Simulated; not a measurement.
# TiPd2: a listed cell, distorted in several ways

How do energy, forces, pressure and gap of TiPd2 change under further strains and shifts, distortions that keep the symmetry, other functionals? Each case is one self-consistent run.

Computed with an electronic-structure code (DFT PBEsol, scalar-relativistic, plane waves, PAW, unless a step's input says otherwise).

## (1) The starting structure

The structure is tetragonal, space group I4/mmm (No. 139). The conventional cell has a = 3.275 Å, b = 3.275 Å, c = 8.776 Å, α = 90.00°, β = 90.00°, γ = 90.00°. Around Ti (site symmetry 4/mmm) lie 10 Pd at 2.69 to 3.01 Å. Around Pd (site symmetry 4mm) lie 5 Ti at 2.69 to 3.01 Å and 5 Pd at 2.75 to 2.83 Å.

Structure file:

```
Ti Pd
1.0
    -1.63740    1.63740    4.38823
     1.63740   -1.63740    4.38823
     1.63740    1.63740   -4.38823
Ti Pd
1 2
Direct
  0.00000 0.00000 0.00000
  0.65687 0.65687 0.00000
  0.34314 0.34314 0.00000
```

The structure comes from the Materials Project (structure only).

## (2) A distortion of lower symmetry

What differs from the listed cell: strain xx, yy, zz, yz, xz, xy = +5.9, +5.9, +2.9, +0.0, +0.0, +0.0 %; atoms moved by 0.06 Å root mean square, at most 0.08 Å.

input.yaml reads:

```yaml
crystal:
  lattice:
    - [-1.7333331488, 1.7333331488, 4.5136925815]
    - [1.7333331488, -1.7333331488, 4.5136925815]
    - [1.7333331488, 1.7333331488, -4.5136925815]
  atoms:
    - { symbol: Ti, position: [0.0075094461, 0.0075094461, 0.0] }
    - { symbol: Pd, position: [0.6478365649, 0.6478365649, 0.0] }
    - { symbol: Pd, position: [0.344653989, 0.344653989, 0.0] }
basis:
  ecutwfc: 420
kpoints:
  mp_grid: { grid: [14, 14, 14] }
hamiltonian:
  xc: pbesol
scf:
  occupations: { method: gaussian, width: 0.1 }
output:
  forces: true
  stress: true
  eigenvalues: true
  write_density: true
  write_potential: true
  elf: true
  volumetric_format: npy
```

On the command line:

```console
$ dft run input.yaml --threads 1 --pin off --max-ram 1331MiB --backend cpu --events-out ev --progress --plain --runs-dir out
```

The program printed (excerpt; [...] marks lines left out):

```text
Warning: RAYON_NUM_THREADS=1 ignored (pool sized by the plan → 1); use --threads N
[...]
Pseudopotentials: kind: paw
Pseudopotential: Ti, paw, valence charge 12, recommended cutoff 420 eV (normal), Ti.paw
Pseudopotential: Pd, paw, valence charge 18, recommended cutoff 420 eV (normal), Pd.paw
Functional definition: PBEsol
[...]
Crystal: 3 atoms, lattice volume = 54.245 Å³
Basis set: ecut = 420 eV, 1055 PW (Γ), exchange–correlation on 72×72×72 points (8 copies of the dense FFT grid, shifted against one another)
Bands: 29, of which v1, the nominal top of the filled ones, is band 24 counted from 1 (23 counted from 0)
Symmetry: 8 space group operations
Space group: I4mm (ITA 107), of the structure as read, at distance tolerance 3.8e-5 Å
k-points: 244 of 2744 (time reversal used)
[...]
SCF iter   1: F=—  HF=-16288.316619 eV  |F-HF|=—  |Δ(HF+E_count)|=         —  Δρ=9.01e-3  dr2=3.90e-2  ethr=1.77e-3  ⟨swp⟩=4.6  Hψ=24568  notcnv=0
[...]
SCF iter   6: F=-16288.308940 eV  HF=-16288.308940 eV  |F-HF|=2.95e-8  |Δ(HF+E_count)|=   1.44e-7  Δρ=9.85e-6  dr2=5.23e-8  ethr=2.08e-10  ⟨swp⟩=7.6  Hψ=43413  notcnv=0
[...]
SCF converged after 6 iterations
Free energy (F): -16288.308940 eV
[...]
E sigma→0 (E₀):  -16288.303205 eV
Entropy (-TS):   -0.011469 eV (-3.823 meV/atom)
Fermi energy:    14.413465 eV
[...]
--- Forces (eV/Å), atoms counted from 1 ---
  atom   1  Ti    -0.00000000     0.00000000    -0.26309476
  atom   2  Pd    -0.00000000     0.00000000     0.34473602
  atom   3  Pd     0.00000000     0.00000000    -0.08154459
[...]
--- Stress (GPa, compression-positive) ---
      -22.356821       0.000000       0.000000
        0.000000     -22.356821      -0.000000
        0.000000       0.000000     -19.041127
  P = ⅓ Tr σ = -21.2516 GPa (-212.516 kbar)
--- Band table (eV; the first three rows and the last of 244) ---
[...]
```

Wall time 88 s (1 thread of an x86-64 CPU, shared host); peak memory 0.62 GiB.

The maps below are laid out on this run's own conventional cell (a, b, c = 3.467, 3.467, 9.027 Å).

Density in a lattice plane of the grid's cell (edges 3.47 and 9.03 Å, at 0.000 of the third edge), which holds Ti and Pd.

Ten even steps from ' ' (0.10 e/Å³) to '@' (13.86 e/Å³):
```
--::              ::
                    
                    
                    
                    
**==..          ..==
@@%%::          ::%%
**==..          ..==
                    
                    
                    
++--..          ..--
@@%%::          ::%%
##++..          ..++
..                  
                    
                    
                    
++--              --
##++..          ..++
```
Columns run along the first of these edges and rows up along the second, over one cell in 10 and 20 even steps from the bottom left corner. Atoms in the plane (fractional): Ti at (0.00, 0.01), Pd at (0.00, 0.65), Pd at (0.00, 0.34).

ELF in the same plane.

Ten even steps from ' ' (0.00) to '@' (0.61):
```
@@@@==..--==--..==@@
--::..::======::..::
--------------------
====----::::::----==
**++--::::::::::--++
%%%%**--::::::--**%%
--##%%==------==%%##
%%%%##==========##%%
++++==++++==++++==++
----==++==--==++==--
====--======++==--==
%%%%**==========**%%
--##%%==------==%%##
##%%##--::::::--##%%
**++--::::::::::--++
++====----::----====
::------------------
**==..::======::..==
##@@++..::==::..++@@
  **##....--....##**
```
Columns run along the first of these edges and rows up along the second, over one cell in 10 and 20 even steps from the bottom left corner. Atoms in the plane (fractional): Ti at (0.00, 0.01), Pd at (0.00, 0.65), Pd at (0.00, 0.34).

Both are smooth fields of the valence electrons: close to the nuclei they are not physical.

## (3) Functional and cell changed: PBE

Against the listed cell: strain xx, yy, zz, yz, xz, xy = +3.0, +3.0, +3.0, +0.0, +0.0, +0.0 %.

input.yaml reads:

```yaml
crystal:
  lattice:
    - [-1.6871585252, 1.6871585252, 4.5215914009]
    - [1.6871585252, -1.6871585252, 4.5215914009]
    - [1.6871585252, 1.6871585252, -4.5215914009]
  atoms:
    - { symbol: Ti, position: [0.0, 0.0, 0.0] }
    - { symbol: Pd, position: [0.656865, 0.656865, 0.0] }
    - { symbol: Pd, position: [0.343135, 0.343135, 0.0] }
basis:
  ecutwfc: 420
kpoints:
  mp_grid: { grid: [18, 18, 18] }
hamiltonian:
  xc: pbe
scf:
  occupations: { method: gaussian, width: 0.1 }
output:
  forces: true
  stress: true
  eigenvalues: true
  populations: true
  write_density: true
  write_potential: true
  elf: true
  volumetric_format: npy
```

On the command line:

```console
$ dft run input.yaml --threads 1 --pin off --max-ram 1331MiB --backend cpu --events-out ev --progress --plain --runs-dir out
```

The program printed (excerpt; [...] marks lines left out):

```text
Warning: RAYON_NUM_THREADS=1 ignored (pool sized by the plan → 1); use --threads N
[...]
[... 3 set-up lines as earlier in the session ...]
Functional definition: PBE
[...]
Crystal: 3 atoms, lattice volume = 51.483 Å³
Basis set: ecut = 420 eV, 995 PW (Γ), exchange–correlation on 72×72×72 points (8 copies of the dense FFT grid, shifted against one another)
Bands: 29, of which v1, the nominal top of the filled ones, is band 24 counted from 1 (23 counted from 0)
Symmetry: 16 space group operations
Space group: I4/mmm (ITA 139), of the structure as read, at distance tolerance 3.7e-5 Å
k-points: 480 of 5832
[...]
SCF iter   1: F=—  HF=-16447.047156 eV  |F-HF|=—  |Δ(HF+E_count)|=         —  Δρ=5.41e-3  dr2=7.60e-3  ethr=1.77e-3  ⟨swp⟩=4.7  Hψ=48620  notcnv=0
[...]
SCF converged after 6 iterations
Free energy (F): -16447.048060 eV
[...]
E sigma→0 (E₀):  -16447.041695 eV
Entropy (-TS):   -0.012729 eV (-4.243 meV/atom)
Fermi energy:    15.642194 eV
[...]
--- Forces (eV/Å), atoms counted from 1 ---
  atom   1  Ti     0.00000000     0.00000000     0.00000000
  atom   2  Pd    -0.00000000    -0.00000000    -0.26007976
  atom   3  Pd     0.00000000     0.00000000     0.26007976
[...]
--- Stress (GPa, compression-positive) ---
      -12.134023       0.000000       0.000000
        0.000000     -12.134023       0.000000
        0.000000       0.000000     -13.105337
  P = ⅓ Tr σ = -12.4578 GPa (-124.578 kbar)
--- Band table (eV; the first three rows and the last of 480) ---
[...]
--- Löwdin populations: 3 sites ---
  site symbol       q [e]
     0     Ti     12.2558
     1     Pd     17.3201
     2     Pd     17.3201
  spilling = 0.022998 (of n_electrons = 48.000000)
```

Run time: 89 s. Hardware: 1 thread of an x86-64 CPU, shared host; peak memory 0.75 GiB.

By site:

```tsv
atom	Löwdin electrons
Ti1	12.26
Pd2	17.32
Pd3	17.32
```

The Löwdin counts miss 1.10 of the 48 electrons, which the atomic orbitals do not span, so they are no charges.

Axes a, b and c in the maps are those of this run's conventional cell (a, b, c = 3.374, 3.374, 9.043 Å).

Density in a lattice plane of the grid's cell (edges 3.37 and 9.04 Å, at 0.000 of the third edge), which holds Ti and Pd.

Ten even steps from ' ' (0.12 e/Å³) to '@' (13.79 e/Å³):
```
==::          ::
                
                
                
..              
##==          ==
@@##..      ..##
++--          --
                
                
                
++--          --
@@##..      ..##
##==          ==
..              
                
                
                
==::          ::
##==          ==
```
Columns run along the first of these edges and rows up along the second, over one cell in 8 and 20 even steps from the bottom left corner. Atoms in the plane (fractional): Ti at (0.00, 0.00), Pd at (0.00, 0.66), Pd at (0.00, 0.34).

ELF in the same plane.

Values, 12 rows by 6 columns:
```
0.49 0.18 0.16 0.29 0.16 0.18
0.27 0.25 0.23 0.20 0.23 0.26
0.43 0.28 0.17 0.18 0.17 0.28
0.26 0.54 0.21 0.20 0.21 0.54
0.52 0.38 0.29 0.29 0.29 0.39
0.22 0.27 0.35 0.22 0.35 0.27
0.52 0.39 0.29 0.29 0.29 0.38
0.26 0.54 0.21 0.20 0.21 0.54
0.43 0.28 0.17 0.18 0.17 0.28
0.27 0.26 0.23 0.20 0.23 0.25
0.49 0.18 0.16 0.29 0.16 0.18
0.00 0.60 0.05 0.22 0.05 0.60
```
Columns run along the first of these edges and rows up along the second, over one cell in 6 and 12 even steps from the bottom left corner. Atoms in the plane (fractional): Ti at (0.00, 0.00), Pd at (0.00, 0.66), Pd at (0.00, 0.34).

Both are smooth fields of the valence electrons: close to the nuclei they are not physical.

## (4) A distortion that keeps the symmetry

The change: strain xx, yy, zz, yz, xz, xy = +6.0, +6.0, +3.0, +0.0, +0.0, +0.0 %; atoms moved by 0.25 Å root mean square, at most 0.31 Å.

input.yaml reads:

```yaml
crystal:
  lattice:
    - [-1.7355108882, 1.7355108882, 4.5195289314]
    - [1.7355108882, -1.7355108882, 4.5195289314]
    - [1.7355108882, 1.7355108882, -4.5195289314]
  atoms:
    - { symbol: Ti, position: [0.0, 0.0, 0.0] }
    - { symbol: Pd, position: [0.6219778122, 0.6219778122, 0.0] }
    - { symbol: Pd, position: [0.3780221878, 0.3780221878, 0.0] }
basis:
  ecutwfc: 420
kpoints:
  mp_grid: { grid: [18, 18, 18] }
hamiltonian:
  xc: pbesol
scf:
  occupations: { method: gaussian, width: 0.1 }
output:
  forces: true
  stress: true
  eigenvalues: true
```

On the command line:

```console
$ dft run input.yaml --threads 1 --pin off --max-ram 1331MiB --backend cpu --events-out ev --progress --plain --runs-dir out
```

The program printed (excerpt; [...] marks lines left out):

```text
Warning: RAYON_NUM_THREADS=1 ignored (pool sized by the plan → 1); use --threads N
[...]
[... 4 set-up lines as earlier in the session ...]
[...]
Crystal: 3 atoms, lattice volume = 54.451 Å³
Basis set: ecut = 420 eV, 1055 PW (Γ), FFT grids on a1+a3, a2+a3, a3, exchange–correlation on 48×48×72 points (8 copies of the dense FFT grid, shifted against one another)
Bands: 29, of which v1, the nominal top of the filled ones, is band 24 counted from 1 (23 counted from 0)
[... 1 set-up line as earlier in the session ...]
Space group: I4/mmm (ITA 139), of the structure as read, at distance tolerance 3.8e-5 Å
k-points: 480 of 5832
[...]
SCF iter   1: F=—  HF=-16286.771196 eV  |F-HF|=—  |Δ(HF+E_count)|=         —  Δρ=1.26e-2  dr2=8.66e-2  ethr=1.77e-3  ⟨swp⟩=4.7  Hψ=50102  notcnv=0
[...]
SCF iter   7: F=-16286.753341 eV  HF=-16286.753341 eV  |F-HF|=1.63e-8  |Δ(HF+E_count)|=   3.57e-8  Δρ=5.28e-6  dr2=2.20e-8  ethr=2.08e-10  ⟨swp⟩=6.3  Hψ=48483  notcnv=0
[...]
SCF converged after 7 iterations
Free energy (F): -16286.753341 eV
[...]
E sigma→0 (E₀):  -16286.748658 eV
Entropy (-TS):   -0.009367 eV (-3.122 meV/atom)
Fermi energy:    14.491582 eV
[...]
--- Forces (eV/Å), atoms counted from 1 ---
  atom   1  Ti     0.00000000    -0.00000000    -0.00000000
  atom   2  Pd     0.00000000     0.00000000     7.77660759
  atom   3  Pd     0.00000000     0.00000000    -7.77660759
[...]
--- Stress (GPa, compression-positive) ---
      -15.437480       0.000000       0.000000
        0.000000     -15.437480      -0.000000
        0.000000       0.000000      29.453300
  P = ⅓ Tr σ = -0.4739 GPa (-4.739 kbar)
--- Band table (eV; the first three rows and the last of 480) ---
[...]
```

Wall time 59 s (1 thread of an x86-64 CPU, shared host); peak memory 0.77 GiB.

## (5) A distortion of lower symmetry

The change: strain xx, yy, zz, yz, xz, xy = +4.5, +4.5, +3.0, +0.0, +0.0, +0.0 %; atoms moved by 0.15 Å root mean square, at most 0.19 Å.

input.yaml reads:

```yaml
crystal:
  lattice:
    - [-1.7106224386, 1.7106224386, 4.5186512848]
    - [1.7106224386, -1.7106224386, 4.5186512848]
    - [1.7106224386, 1.7106224386, -4.5186512848]
  atoms:
    - { symbol: Ti, position: [0.0197691253, 0.0197691253, 0.0] }
    - { symbol: Pd, position: [0.6349368507, 0.6349368507, 0.0] }
    - { symbol: Pd, position: [0.345294024, 0.345294024, 0.0] }
basis:
  ecutwfc: 420
kpoints:
  mp_grid: { grid: [18, 18, 18] }
hamiltonian:
  xc: pbesol
scf:
  occupations: { method: gaussian, width: 0.1 }
output:
  forces: true
  stress: true
  eigenvalues: true
```

On the command line:

```console
$ dft run input.yaml --threads 1 --pin off --max-ram 1331MiB --backend cpu --events-out ev --progress --plain --runs-dir out
```

The program printed:

```text
Warning: RAYON_NUM_THREADS=1 ignored (pool sized by the plan → 1); use --threads N
basis.fft_grid_basis auto: the FFT boxes are laid along the combinations [[1, 0, 1], [0, 1, 1], [0, 0, 1]] of the cell's own vectors, 3.421, 3.421 and 5.125 Å long. The dense box has 24×24×36 points. Along the cell's own vectors, as sized, it would have 36×36×36, 2.25 times as many. Of the 8 symmetry operations that the crystal satisfies within crystal.symmetry.tolerance (time reversal apart; of a slab, those that keep its plane) the dense box along the cell's own vectors carries 8, and the one as laid loses 6 of those. basis.fft_grid_basis: typed keeps the cell's own vectors: state it where this run's energies or levels are differenced outside the engine with another run's, or held beside a run that keeps those vectors.
Engine: dft, x86_64-unknown-linux-gnu
[... 4 set-up lines as earlier in the session ...]
  exchange = pbesol_x
  correlation = pbesol_c
Crystal: 3 atoms, lattice volume = 52.890 Å³
Basis set: ecut = 420 eV, 1055 PW (Γ), FFT grids on a1+a3, a2+a3, a3, exchange–correlation on 48×48×72 points (8 copies of the dense FFT grid, shifted against one another)
Bands: 29, of which v1, the nominal top of the filled ones, is band 24 counted from 1 (23 counted from 0)
[... 2 set-up lines as earlier in the session ...]
k-points: 480 of 5832 (time reversal used)
Non-local potential: Ti, projectors of the file, l = 0: 3, l = 1: 2, l = 2: 3, l = 3: 1
Non-local potential: Pd, projectors of the file, l = 0: 2, l = 1: 2, l = 2: 2, l = 3: 1
PAW form: soft (Blöchl's): semilocal exchange-correlation on the pseudo side does not see the compensation charge
PAW frozen core: Ti, regenerated for the run's functional, and the local potential with it (the file was generated under x = pbe(κ = 0.804, μ = 0.2195149727645171), c = pbe(β = 0.06672455060314922))
PAW frozen core: Pd, regenerated for the run's functional, and the local potential with it (the file was generated under x = pbe(κ = 0.804, μ = 0.2195149727645171), c = pbe(β = 0.06672455060314922))
PAW one-centre angular grid: Ti, 590 points (default); XC on 64 Gauss nodes
PAW one-centre angular grid: Pd, 590 points (default); XC on 64 Gauss nodes
Initial density: superposition of atomic densities (neutral atoms: chi_scale 0, normalization atom), corrected by the library's trained network
Initial wavefunctions: pseudopotential atomic-orbital guess
Functional: x = pbesol(κ = 0.804, μ = 0.12345679012345678), c = pbesol(β = 0.046)
SCF iter   1: F=—  HF=-16288.307994 eV  |F-HF|=—  |Δ(HF+E_count)|=         —  Δρ=1.05e-2  dr2=5.73e-2  ethr=1.77e-3  ⟨swp⟩=4.6  Hψ=48419  notcnv=0
preconditioner: auto → Kerker (q_TF=auto, 2.685 Å⁻¹)  [metal: Δε(μ)=0.006 eV  Ē_g=4.219 eV  σ=0.100 eV  W_gap=0.03  n_scr=14 (ndim 8)  ℏωp=25.0 eV  f_vac=0.000  D(μ)=2.00/eV (n_scr^D=14)]
SCF iter   2: F=—  HF=-16288.299284 eV  |F-HF|=—  |Δ(HF+E_count)|=   8.71e-3  Δρ=3.77e-3  dr2=6.52e-3  ethr=1.19e-4  ⟨swp⟩=2.9  Hψ=24964  notcnv=0  defer=221
SCF iter   3: F=—  HF=-16288.298156 eV  |F-HF|=—  |Δ(HF+E_count)|=   1.13e-3  Δρ=1.06e-3  dr2=4.55e-4  ethr=1.36e-5  ⟨swp⟩=2.0  Hψ=18443  notcnv=0  defer=221
SCF iter   4: F=—  HF=-16288.298114 eV  |F-HF|=—  |Δ(HF+E_count)|=   4.19e-5  Δρ=1.55e-4  dr2=1.67e-5  ethr=9.47e-7  ⟨swp⟩=2.2  Hψ=19933  notcnv=0  defer=221
SCF iter   5: F=—  HF=-16288.298123 eV  |F-HF|=—  |Δ(HF+E_count)|=   9.26e-6  Δρ=4.06e-5  dr2=1.30e-6  ethr=3.48e-8  ⟨swp⟩=2.2  Hψ=18785  notcnv=0  defer=221
SCF iter   6: F=—  HF=-16288.298123 eV  |F-HF|=—  |Δ(HF+E_count)|=   1.51e-7  Δρ=1.36e-5  dr2=1.50e-7  ethr=2.72e-9  ⟨swp⟩=2.5  Hψ=21384  notcnv=0  defer=221
```

Run time: 85 s. Hardware: 1 thread of an x86-64 CPU, shared host.

It was stopped at the time limit.

## (6) All points side by side

```
step                                  case  energy (meV/atom)  pressure (GPa)  largest force (eV/Å)  gap on the mesh (eV)
   2        a distortion of lower symmetry               +0.0           -21.3                  0.34                  0.00
   3      functional and cell changed: PBE                n/a           -12.5                  0.26                  0.00
   4  a distortion that keeps the symmetry            +518.2*            -0.5                  7.78                  0.00
   5        a distortion of lower symmetry            timeout
```

Energies are counted from step 2, with the smearing taken to zero; a star marks another k mesh, which can shift energies by itself, so starred rows don't rank against the others. Other atoms or functionals have another zero of energy (n/a). A gap of 0.00 means none on the mesh at this level.

In words: Among the distorted cells of the listed formula and level the largest force, 7.78 eV/Å, comes in step 4, shared by 2 atoms. The distorted cells of the listed formula and level show no gap on the mesh.
